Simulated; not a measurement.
# C₉H₁₇NTi: a spread of methods and bases, part 2 of 2

Gaussian basis; the settings change from run to run. Earlier steps stand in the parts before.

## (8) PBE0-DH/pcseg-2

This run has multiplicity 3, atoms shaken by 0.15 Å, a point charge of 1.00 e beside it.

File in.yaml:

```yaml
crystal:
  periodic: [false, false, false]
  atoms:
    - {symbol: C, position_ang: [-1.527419, -2.228397, -0.117786]}
    - {symbol: N, position_ang: [-1.348175, -1.225704, 0.708188]}
    - {symbol: C, position_ang: [-0.600966, -1.297689, 2.117976]}
    - {symbol: Ti, position_ang: [-0.209876, 0.581652, -0.131223]}
    - {symbol: C, position_ang: [-1.332989, 1.088507, -1.815982]}
    - {symbol: C, position_ang: [-0.093201, 2.063010, 1.188666]}
    - {symbol: C, position_ang: [1.800336, 0.946505, -1.771083]}
    - {symbol: C, position_ang: [2.274099, 1.428720, -0.459297]}
    - {symbol: C, position_ang: [2.468839, 0.077746, 0.300673]}
    - {symbol: C, position_ang: [1.874430, -1.028272, -0.289036]}
    - {symbol: C, position_ang: [1.479346, -1.037421, -1.603289]}
    - {symbol: H, position_ang: [-1.848375, -1.579769, -1.096857]}
    - {symbol: H, position_ang: [-1.032860, -3.346559, 0.105405]}
    - {symbol: H, position_ang: [-2.741265, -2.021029, 0.732544]}
    - {symbol: H, position_ang: [-0.001233, -2.311755, 2.300530]}
    - {symbol: H, position_ang: [-1.558180, -0.896337, 2.927630]}
    - {symbol: H, position_ang: [-0.195405, -0.570736, 2.767300]}
    - {symbol: H, position_ang: [-1.022156, 2.050276, -2.338209]}
    - {symbol: H, position_ang: [-1.489806, 0.083491, -2.438755]}
    - {symbol: H, position_ang: [-2.155766, 1.213433, -1.153758]}
    - {symbol: H, position_ang: [-1.233496, 2.139811, 1.623275]}
    - {symbol: H, position_ang: [0.273495, 2.971688, 0.857838]}
    - {symbol: H, position_ang: [0.557647, 2.120915, 2.015651]}
    - {symbol: H, position_ang: [1.369075, 1.202709, -2.699522]}
    - {symbol: H, position_ang: [2.393588, 2.048725, -0.245787]}
    - {symbol: H, position_ang: [2.850450, 0.164823, 1.308611]}
    - {symbol: H, position_ang: [1.723620, -1.784394, -0.154210]}
    - {symbol: H, position_ang: [0.954798, -1.168252, -2.546844]}
basis:
  gaussian: {orbitals: pcseg-2, point_charges: [{charge: 1.00, position_ang: [6.003, 0.879, -0.141]}]}
magnetization: {spin_polarized: true, initial_magnetization: 2}
hamiltonian: {xc: {name: PBE0-DH}}
output: {forces: true}
```

The run is started by

```sh
> dft run in.yaml --threads 11 --pin off --events-out ev --progress --plain --max-ram 174080MiB --backend cuda --devices 0, --max-vram 75GiB
```

What it wrote (excerpt; [...] marks lines left out):

```text
Functional definition: PBE0-DH
  name "PBE0-DH"
  cite "Brémond & Adamo, J. Chem. Phys. 135, 024106 (2011) doi:10.1063/1.3604569"
  cite "Perdew, Burke & Ernzerhof, Phys. Rev. Lett. 77, 3865 (1996) doi:10.1103/PhysRevLett.77.3865"
[...]
3551 factors; integrals over basis functions are off by at most 1.1e-3 eV
[...]
mean field -34166.61348342 eV, -1255.5998865533 hartree, gradient 2.8e-6 eV, S^2 2.024120; 6 other end points of the search recorded, 0 dependent functions left out
15 core orbitals not correlated: weight in the atoms' cores, before any rotation towards them, 1.000 or more for the frozen orbitals, at most 0.000 for the correlated occupied ones
reference -34166.61352264 eV, -1255.5998879947 hartree; 36, 34 occupied and 543, 545 virtual orbitals, 3551 factors
second order -74.04706804 eV of doubles, -0.00000000 eV of singles
[...]
Atom 18 at    -1.489806     0.083491    -2.438755 Å, force     0.200158     2.616019     0.804836 eV/Å
Atom 19 at    -2.155766     1.213433    -1.153758 Å, force    -1.444457     0.471179     0.265956 eV/Å
Atom 20 at    -1.233496     2.139811     1.623275 Å, force     2.633065     0.193629    -1.079555 eV/Å
Atom 21 at     0.273495     2.971688     0.857838 Å, force    -0.348958     2.365088    -1.781420 eV/Å
Atom 22 at     0.557647     2.120915     2.015651 Å, force     0.556611    -1.154842     1.850950 eV/Å
Atom 23 at     1.369075     1.202709    -2.699522 Å, force     0.070586     1.379452    -0.536407 eV/Å
Atom 24 at     2.393588     2.048725    -0.245787 Å, force    10.631982    54.270649    18.829027 eV/Å
Atom 25 at     2.850450     0.164823     1.308611 Å, force    -0.352193    -0.514461     0.205418 eV/Å
Atom 26 at     1.723620    -1.784394    -0.154210 Å, force    -3.822604   -26.190848     8.305707 eV/Å
Atom 27 at     0.954798    -1.168252    -2.546844 Å, force     0.146526    -1.153304     0.883639 eV/Å
Dipole moment:    -1.442259    -0.959015     0.637100 e Å
```

Run time: 24 s. Hardware: 1 × H100 with 11 threads of AMD EPYC 7R13, shared host; peak host memory 6.7 GiB.

Largest force 65.689 eV/Å, dipole 8.86 D, ⟨S²⟩ 2.024.

## (9) SVWN5/def2-SVPD

Set apart from the defaults: atoms shaken by 0.03 Å.

File in.yaml:

```yaml
crystal:
  periodic: [false, false, false]
  atoms:
    - {symbol: C, position_ang: [-1.695631, -2.076768, 0.117582]}
    - {symbol: N, position_ang: [-0.933081, -0.914042, 0.781471]}
    - {symbol: C, position_ang: [-0.791671, -1.258039, 2.167406]}
    - {symbol: Ti, position_ang: [-0.057153, 0.419176, -0.137396]}
    - {symbol: C, position_ang: [-1.421637, 1.031159, -1.678929]}
    - {symbol: C, position_ang: [-0.177916, 2.050802, 1.179678]}
    - {symbol: C, position_ang: [1.610860, 0.792427, -1.781854]}
    - {symbol: C, position_ang: [2.109661, 1.282156, -0.572340]}
    - {symbol: C, position_ang: [2.264829, 0.110999, 0.248695]}
    - {symbol: C, position_ang: [1.794708, -1.030827, -0.481629]}
    - {symbol: C, position_ang: [1.430570, -0.580520, -1.698475]}
    - {symbol: H, position_ang: [-1.826423, -1.794112, -0.965132]}
    - {symbol: H, position_ang: [-1.241217, -3.026815, 0.126983]}
    - {symbol: H, position_ang: [-2.742060, -2.118569, 0.487641]}
    - {symbol: H, position_ang: [-0.221921, -2.245552, 2.251095]}
    - {symbol: H, position_ang: [-1.667483, -1.377743, 2.730225]}
    - {symbol: H, position_ang: [-0.225723, -0.461635, 2.632258]}
    - {symbol: H, position_ang: [-1.180210, 2.032870, -1.999030]}
    - {symbol: H, position_ang: [-1.459012, 0.345515, -2.507904]}
    - {symbol: H, position_ang: [-2.376756, 1.120540, -1.118712]}
    - {symbol: H, position_ang: [-1.177384, 2.060823, 1.594896]}
    - {symbol: H, position_ang: [0.059276, 2.967075, 0.648727]}
    - {symbol: H, position_ang: [0.515808, 1.929141, 2.070210]}
    - {symbol: H, position_ang: [1.359192, 1.463213, -2.685908]}
    - {symbol: H, position_ang: [2.340199, 2.271776, -0.350392]}
    - {symbol: H, position_ang: [2.592996, 0.151975, 1.293554]}
    - {symbol: H, position_ang: [1.782533, -1.967621, -0.068797]}
    - {symbol: H, position_ang: [0.957069, -1.193791, -2.445804]}
basis:
  gaussian: {orbitals: def2-SVPD}
hamiltonian: {xc: {name: SVWN5}}
output: {forces: true}
```

Launched as before.

What it wrote (excerpt; [...] marks lines left out):

```text
Functional definition: SVWN5
  name "SVWN5"
  cite "Dirac, Proc. Camb. Phil. Soc. 26, 376 (1930) doi:10.1017/S0305004100016108"
  cite "Slater, Phys. Rev. 81, 385 (1951) doi:10.1103/PhysRev.81.385"
  cite "Vosko, Wilk & Nusair, Can. J. Phys. 58, 1200 (1980) doi:10.1139/p80-159"
[...]
3160 factors; their error is unknown
[...]
mean field -34048.90099401 eV, -1251.2740323558 hartree, gradient 1.4e-5 eV, S^2 0.000000; 0 other end points of the search recorded, 0 dependent functions left out
[...]
reference -34048.90107659 eV, -1251.2740353908 hartree; 50, 50 occupied and 320, 320 virtual orbitals, 3160 factors
Total energy: -34048.90107659 eV, -1251.2740353908 hartree
Atom 0 at    -1.695631    -2.076768     0.117582 Å, force    -0.350304     4.488501    -1.019750 eV/Å
Atom 1 at    -0.933081    -0.914042     0.781471 Å, force    -2.343295    -3.376550    -0.032413 eV/Å
[...]
Atom 18 at    -1.459012     0.345515    -2.507904 Å, force    -0.219282    -0.618842    -0.862601 eV/Å
Atom 19 at    -2.376756     1.120540    -1.118712 Å, force    -0.106325    -0.326073    -0.053359 eV/Å
Atom 20 at    -1.177384     2.060823     1.594896 Å, force    -1.022249     0.048338     0.120412 eV/Å
Atom 21 at     0.059276     2.967075     0.648727 Å, force     0.139049     0.735654    -0.256853 eV/Å
Atom 22 at     0.515808     1.929141     2.070210 Å, force    -0.227159     0.156019    -0.646694 eV/Å
Atom 23 at     1.359192     1.463213    -2.685908 Å, force     0.280723    -1.052228     1.150945 eV/Å
Atom 24 at     2.340199     2.271776    -0.350392 Å, force     0.526366     2.120376     0.629326 eV/Å
Atom 25 at     2.592996     0.151975     1.293554 Å, force     0.057588    -0.202373     0.145098 eV/Å
Atom 26 at     1.782533    -1.967621    -0.068797 Å, force    -0.183780    -2.968506     0.989532 eV/Å
Atom 27 at     0.957069    -1.193791    -2.445804 Å, force    -0.274888    -0.407826    -0.759256 eV/Å
Dipole moment:    -0.030382    -0.427558     0.157577 e Å
```

Wall time 4.7 s (1 × H100 with 11 threads of AMD EPYC 7R13, shared host); peak host memory 0.96 GiB.

Largest force 4.616 eV/Å, dipole 2.19 D.

## (10) The runs in one table

```
           level  charge  multiplicity               geometry  functions  energy (eV)   time
SVWN5/def2-mTZVP       0             1  relaxed, point charge        274   -34062.852  2.8 s
RPA/ANO-RCC-VTZP       0             1                 shaken        597   -34303.308   18 s
 B2PLYP/def2-SVP       0             1                relaxed        256   -34186.901  6.5 s
  revPBE/cc-pVTZ       1             2                relaxed        606   -34207.335    9 s
    wB97X/STO-3G       0             1                relaxed         85   -33844.885    6 s
 SVWN5/def2-SVPD       0             3                relaxed        370   -34046.752   42 s
 PBE0-DH/pcseg-2       0             3   shaken, point charge        594   -34175.869   24 s
 SVWN5/def2-SVPD       0             1                 shaken        370   -34048.901  4.7 s
```

## (11) Results

What follows sums up all 2 parts.

| quantity | value |
| --- | --- |
| runs | 8 |
| quickest | SVWN5/def2-mTZVP, 2.8 s |
| slowest | SVWN5/def2-SVPD, 42 s |
| spread of total energies, same state and geometry | 342.0 eV |

What this shows: SVWN5/def2-SVPD took 15 times as long as SVWN5/def2-mTZVP. The jobs differ in tasks and options as well as level. The totals spread over 342 eV; they can't be compared across methods or bases. At the PBE0-D4/def2-TZVP geometry and in the same state, runs without warnings or point charges leave forces up to 2.96 eV/Å (wB97X/STO-3G), against 4.6 eV/Å where the atoms were moved.
